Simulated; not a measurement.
# AlCu₃: two normal modes frozen in, part 2 of 2

Aim: map the energy of AlCu₃ (Fm-3m, No. 225; 4 atoms in the cell) over two coordinates, and find its wells, ridges and stiffness.

DFT PBE, scalar-relativistic, plane waves, PAW. Earlier steps stand in the parts before.

### Step 7. The run at (−0.055 Å, 0.000 Å)

File input.yaml:

```yaml
crystal:
  lattice:
    - [0.0, 2.926587777, 2.926587777]
    - [2.926587777, 0.0, 2.926587777]
    - [2.926587777, 2.926587777, 0.0]
  atoms:
    - { symbol: Al, position: [0.0, 0.0, 0.0] }
    - { symbol: Cu, position: [0.5, 0.5, 0.5] }
    - { symbol: Cu, position: [0.2593966086, 0.2406033914, 0.2406033914] }
    - { symbol: Cu, position: [0.7406033914, 0.7593966086, 0.7593966086] }
basis:
  ecutwfc: 520.0
kpoints:
  mp_grid: { grid: [12, 12, 12] }
hamiltonian:
  xc: pbe
  pseudopotentials: { kind: paw, paw: { folder: soft_1 } }
scf:
  occupations: { method: gaussian, width: 0.15 }
output:
  forces: true
  stress: true
  eigenvalues: true
```

Command:

```
$ dft run input.yaml --threads 2 --pin off --max-ram 4096MiB --backend cpu --events-out ev --progress --plain --runs-dir out
```

Standard output, cut to the lines that bear on the results:

```text
[...]
SCF converged after 10 iterations
Free energy (F): -20413.727457 eV
[...]
E sigma→0 (E₀):  -20413.721694 eV
Entropy (-TS):   -0.011526 eV (-2.882 meV/atom)
Fermi energy:    14.376074 eV
[...]
--- Forces (eV/Å), atoms counted from 1 ---
  atom   1  Al     0.00000000     0.00000000     0.00000000
  atom   2  Cu     0.00000000     0.00000000     0.00000000
  atom   3  Cu     0.30674289    -0.00000000     0.00000000
  atom   4  Cu    -0.30674289     0.00000000    -0.00000000
[...]
--- Stress (GPa, compression-positive) ---
        0.245952      -0.000000       0.000000
       -0.000000       0.256907      -0.067345
        0.000000      -0.067345       0.256907
  P = ⅓ Tr σ = 0.2533 GPa (2.533 kbar)
--- Band table (eV; the first three rows and the last of 280) ---
[...]
```

Run time: 42 s. Hardware: 2 threads of Arm Neoverse N1, shared host; peak memory 0.69 GiB.

That is 17 meV from the zero.

### Step 8. Point (−0.110 Å, −0.055 Å)

input.yaml, as its differences from that of step 7:

```diff
@@ -8,4 +8,4 @@
     - { symbol: Cu, position: [0.5, 0.5, 0.5] }
-    - { symbol: Cu, position: [0.2593966086, 0.2406033914, 0.2406033914] }
-    - { symbol: Cu, position: [0.7406033914, 0.7593966086, 0.7593966086] }
+    - { symbol: Cu, position: [0.2593966086, 0.2406033914, 0.2218101741] }
+    - { symbol: Cu, position: [0.7406033914, 0.7593966086, 0.7781898259] }
 basis:
```

Command:

```
$ dft run input.yaml --threads 2 --pin off --max-ram 4096MiB --backend cpu --events-out ev --progress --plain --runs-dir out
```

Standard output, cut to the lines that bear on the results:

```text
[...]
SCF converged after 11 iterations
Free energy (F): -20413.658672 eV
[...]
E sigma→0 (E₀):  -20413.652819 eV
Entropy (-TS):   -0.011706 eV (-2.927 meV/atom)
Fermi energy:    14.387863 eV
[...]
--- Forces (eV/Å), atoms counted from 1 ---
  atom   1  Al     0.00000000     0.00000000     0.00000000
  atom   2  Cu     0.00000000     0.00000000     0.00000000
  atom   3  Cu     0.64457050     0.31115150    -0.00709681
  atom   4  Cu    -0.64457050    -0.31115150     0.00709681
[...]
--- Stress (GPa, compression-positive) ---
        1.214554       0.691967      -0.078719
        0.691967       1.201974      -0.139924
       -0.078719      -0.139924       1.228186
  P = ⅓ Tr σ = 1.2149 GPa (12.149 kbar)
--- Band table (eV; the first three rows and the last of 868) ---
[...]
```

Wall time 2.4 min (2 threads of Arm Neoverse N1, shared host); peak memory 1.5 GiB.

That is 86 meV from the zero.

### Step 9. The run at (−0.165 Å, −0.110 Å)

input.yaml, as its differences from that of step 8:

```diff
@@ -8,4 +8,4 @@
     - { symbol: Cu, position: [0.5, 0.5, 0.5] }
-    - { symbol: Cu, position: [0.2593966086, 0.2406033914, 0.2218101741] }
-    - { symbol: Cu, position: [0.7406033914, 0.7593966086, 0.7781898259] }
+    - { symbol: Cu, position: [0.2593966086, 0.2406033914, 0.2030169568] }
+    - { symbol: Cu, position: [0.7406033914, 0.7593966086, 0.7969830432] }
 basis:
```

Command:

```
$ dft run input.yaml --threads 2 --pin off --max-ram 4096MiB --backend cpu --events-out ev --progress --plain --runs-dir out
```

Standard output, cut to the lines that bear on the results:

```text
[...]
SCF converged after 12 iterations
Free energy (F): -20413.513289 eV
[...]
E sigma→0 (E₀):  -20413.507462 eV
Entropy (-TS):   -0.011654 eV (-2.914 meV/atom)
Fermi energy:    14.408679 eV
[...]
--- Forces (eV/Å), atoms counted from 1 ---
  atom   1  Al     0.00000000     0.00000000     0.00000000
  atom   2  Cu     0.00000000     0.00000000     0.00000000
  atom   3  Cu     1.05114758     0.66005719    -0.02147097
  atom   4  Cu    -1.05114758    -0.66005719     0.02147097
[...]
--- Stress (GPa, compression-positive) ---
        3.239210       2.015726      -0.183482
        2.015726       3.086907      -0.235428
       -0.183482      -0.235428       3.226251
  P = ⅓ Tr σ = 3.1841 GPa (31.841 kbar)
--- Band table (eV; the first three rows and the last of 868) ---
[...]
```

Run time: 2.6 min. Hardware: 2 threads of Arm Neoverse N1, shared host; peak memory 1.5 GiB.

That is 231 meV from the zero.

### Step 10. Grid point (−0.165 Å, 0.000 Å)

input.yaml, as its differences from that of step 9:

```diff
@@ -8,4 +8,4 @@
     - { symbol: Cu, position: [0.5, 0.5, 0.5] }
-    - { symbol: Cu, position: [0.2593966086, 0.2406033914, 0.2030169568] }
-    - { symbol: Cu, position: [0.7406033914, 0.7593966086, 0.7969830432] }
+    - { symbol: Cu, position: [0.2781898259, 0.2218101741, 0.2218101741] }
+    - { symbol: Cu, position: [0.7218101741, 0.7781898259, 0.7781898259] }
 basis:
```

Command:

```
$ dft run input.yaml --threads 2 --pin off --max-ram 4096MiB --backend cpu --events-out ev --progress --plain --runs-dir out
```

Standard output, cut to the lines that bear on the results:

```text
Warning: RAYON_NUM_THREADS=2 ignored (pool sized by the plan → 2); use --threads N
[...]
Pseudopotentials: kind: paw
Pseudopotential: Al, paw, valence charge 3, recommended cutoff 420 eV (normal), <dir>
Pseudopotential: Cu, paw, valence charge 19, recommended cutoff 420 eV (normal), <dir>
Functional definition: PBE
[...]
Crystal: 4 atoms, lattice volume = 50.132 Å³
Basis set: ecut = 520 eV, 1363 PW (Γ), exchange–correlation on 64×64×64 points (8 copies of the dense FFT grid, shifted against one another)
Bands: 36, of which v1, the nominal top of the filled ones, is band 30 counted from 1 (29 counted from 0)
Symmetry: 8 space group operations
Space group: Immm (ITA 71), of the structure as read, at distance tolerance 3.7e-5 Å
k-points: 280 of 1728
[...]
SCF iter   1: F=—  HF=-20417.819561 eV  |F-HF|=—  |Δ(HF+E_count)|=         —  Δρ=2.86e-1  dr2=2.69e1  ethr=3.10e-3  ⟨swp⟩=4.6  Hψ=33553  notcnv=0
[...]
SCF iter  11: F=-20413.583837 eV  HF=-20413.583837 eV  |F-HF|=1.78e-8  |Δ(HF+E_count)|=   5.42e-9  Δρ=5.58e-6  dr2=1.08e-8  ethr=4.72e-11  ⟨swp⟩=3.1  Hψ=28047  notcnv=0
[...]
SCF converged after 11 iterations
Free energy (F): -20413.583837 eV
[...]
E sigma→0 (E₀):  -20413.577854 eV
Entropy (-TS):   -0.011965 eV (-2.991 meV/atom)
Fermi energy:    14.398171 eV
[...]
--- Forces (eV/Å), atoms counted from 1 ---
  atom   1  Al     0.00000000     0.00000000     0.00000000
  atom   2  Cu     0.00000000    -0.00000000     0.00000000
  atom   3  Cu     1.04065361    -0.00000000    -0.00000000
  atom   4  Cu    -1.04065361     0.00000000     0.00000000
[...]
--- Stress (GPa, compression-positive) ---
        2.346249      -0.000000       0.000000
       -0.000000       2.176322      -0.197746
        0.000000      -0.197746       2.176322
  P = ⅓ Tr σ = 2.2330 GPa (22.330 kbar)
--- Band table (eV; the first three rows and the last of 280) ---
[...]
```

It took 46 s on 2 threads of Arm Neoverse N1, shared host; peak memory 0.69 GiB.

On the map this point reads 160 meV.

### Step 11. Point (−0.110 Å, −0.110 Å)

input.yaml, as its differences from that of step 10:

```diff
@@ -8,4 +8,4 @@
     - { symbol: Cu, position: [0.5, 0.5, 0.5] }
-    - { symbol: Cu, position: [0.2781898259, 0.2218101741, 0.2218101741] }
-    - { symbol: Cu, position: [0.7218101741, 0.7781898259, 0.7781898259] }
+    - { symbol: Cu, position: [0.25, 0.25, 0.2124135654] }
+    - { symbol: Cu, position: [0.75, 0.75, 0.7875864346] }
 basis:
```

Command:

```
$ dft run input.yaml --threads 2 --pin off --max-ram 4096MiB --backend cpu --events-out ev --progress --plain --runs-dir out
```

Standard output, cut to the lines that bear on the results:

```text
Warning: RAYON_NUM_THREADS=2 ignored (pool sized by the plan → 2); use --threads N
[...]
Pseudopotentials: kind: paw
Pseudopotential: Al, paw, valence charge 3, recommended cutoff 420 eV (normal), <dir>
Pseudopotential: Cu, paw, valence charge 19, recommended cutoff 420 eV (normal), <dir>
Functional definition: PBE
[...]
Crystal: 4 atoms, lattice volume = 50.132 Å³
Basis set: ecut = 520 eV, 1363 PW (Γ), exchange–correlation on 64×64×64 points (8 copies of the dense FFT grid, shifted against one another)
Bands: 36, of which v1, the nominal top of the filled ones, is band 30 counted from 1 (29 counted from 0)
Symmetry: 4 space group operations
Space group: C2/m (ITA 12), of the structure as read, at distance tolerance 3.7e-5 Å
k-points: 476 of 1728
[...]
SCF iter   1: F=—  HF=-20417.843704 eV  |F-HF|=—  |Δ(HF+E_count)|=         —  Δρ=2.86e-1  dr2=2.69e1  ethr=3.10e-3  ⟨swp⟩=4.6  Hψ=57011  notcnv=0
[...]
SCF iter  11: F=-20413.606167 eV  HF=-20413.606167 eV  |F-HF|=1.33e-8  |Δ(HF+E_count)|=   7.36e-9  Δρ=5.23e-6  dr2=9.56e-9  ethr=4.49e-11  ⟨swp⟩=3.1  Hψ=47654  notcnv=0
[...]
SCF converged after 11 iterations
Free energy (F): -20413.606167 eV
[...]
E sigma→0 (E₀):  -20413.600329 eV
Entropy (-TS):   -0.011676 eV (-2.919 meV/atom)
Fermi energy:    14.396591 eV
[...]
--- Forces (eV/Å), atoms counted from 1 ---
  atom   1  Al    -0.00000000    -0.00000000     0.00000000
  atom   2  Cu     0.00000000     0.00000000     0.00000000
  atom   3  Cu     0.65074113     0.65074113    -0.01416916
  atom   4  Cu    -0.65074113    -0.65074113     0.01416916
[...]
--- Stress (GPa, compression-positive) ---
        1.916505       1.368635      -0.158408
        1.368635       1.916505      -0.158408
       -0.158408      -0.158408       1.978651
  P = ⅓ Tr σ = 1.9372 GPa (19.372 kbar)
--- Band table (eV; the first three rows and the last of 476) ---
[...]
```

It took 77 s on 2 threads of Arm Neoverse N1, shared host; peak memory 0.95 GiB.

Energy on the map's scale: 138 meV.

### Step 12. Energy over the grid

10 points were computed, 39 more follow by symmetry. Energies in meV, from the relaxed high-symmetry cell:

```tsv
amplitude of mode 5 (153 cm⁻¹), largest displacement (Å) ↓, amplitude of mode 4 (153 cm⁻¹), largest displacement (Å) →	−0.165	−0.110	−0.055	0.000	0.055	0.110	0.165
0.165	325	231	178	160	178	231	325
0.110	231	138	86	69	86	138	231
0.055	178	86	34	17	34	86	178
0.000	160	69	17	0	17	69	160
−0.055	178	86	34	17	34	86	178
−0.110	231	138	86	69	86	138	231
−0.165	325	231	178	160	178	231	325
```

The pressure (GPa) at each point:

| amplitude of mode 5 (153 cm⁻¹), largest displacement (Å) ↓, amplitude of mode 4 (153 cm⁻¹), largest displacement (Å) → | −0.165 | −0.110 | −0.055 | 0.000 | 0.055 | 0.110 | 0.165 |
| --- | --- | --- | --- | --- | --- | --- | --- |
| 0.165 | 4.42 | 3.18 | 2.47 | 2.23 | 2.47 | 3.18 | 4.42 |
| 0.110 | 3.18 | 1.94 | 1.22 | 0.98 | 1.22 | 1.94 | 3.18 |
| 0.055 | 2.47 | 1.22 | 0.49 | 0.25 | 0.49 | 1.22 | 2.47 |
| 0.000 | 2.23 | 0.98 | 0.25 | 0.02 | 0.25 | 0.98 | 2.23 |
| −0.055 | 2.47 | 1.22 | 0.49 | 0.25 | 0.49 | 1.22 | 2.47 |
| −0.110 | 3.18 | 1.94 | 1.22 | 0.98 | 1.22 | 1.94 | 3.18 |
| −0.165 | 4.42 | 3.18 | 2.47 | 2.23 | 2.47 | 3.18 | 4.42 |

### Step 13. What came out

What follows sums up all 2 parts.

| quantity | value |
| --- | --- |
| lowest point | (0.000 Å, 0.000 Å), 0 meV |
| highest computed point | (−0.165 Å, −0.165 Å), 325 meV above the lowest |
| modes | 12 from 0 to 280 cm⁻¹ |
| pressure (GPa) | 0.02 at (0.000 Å, 0.000 Å) to 4.42 at (−0.165 Å, −0.165 Å); 0.02 at the lowest point |
| time for all points | 14 min on 2 threads, shared host |

In words: The cell is stable against its own zone-centre modes, which says nothing of other wave vectors. The lowest computed point is at (0.000 Å, 0.000 Å), which is the relaxed high-symmetry cell itself. The grid shows no well of another kind. The highest computed point, (−0.165 Å, −0.165 Å), lies 325 meV above the lowest. Round the minimum the two coordinates are nearly uncoupled.
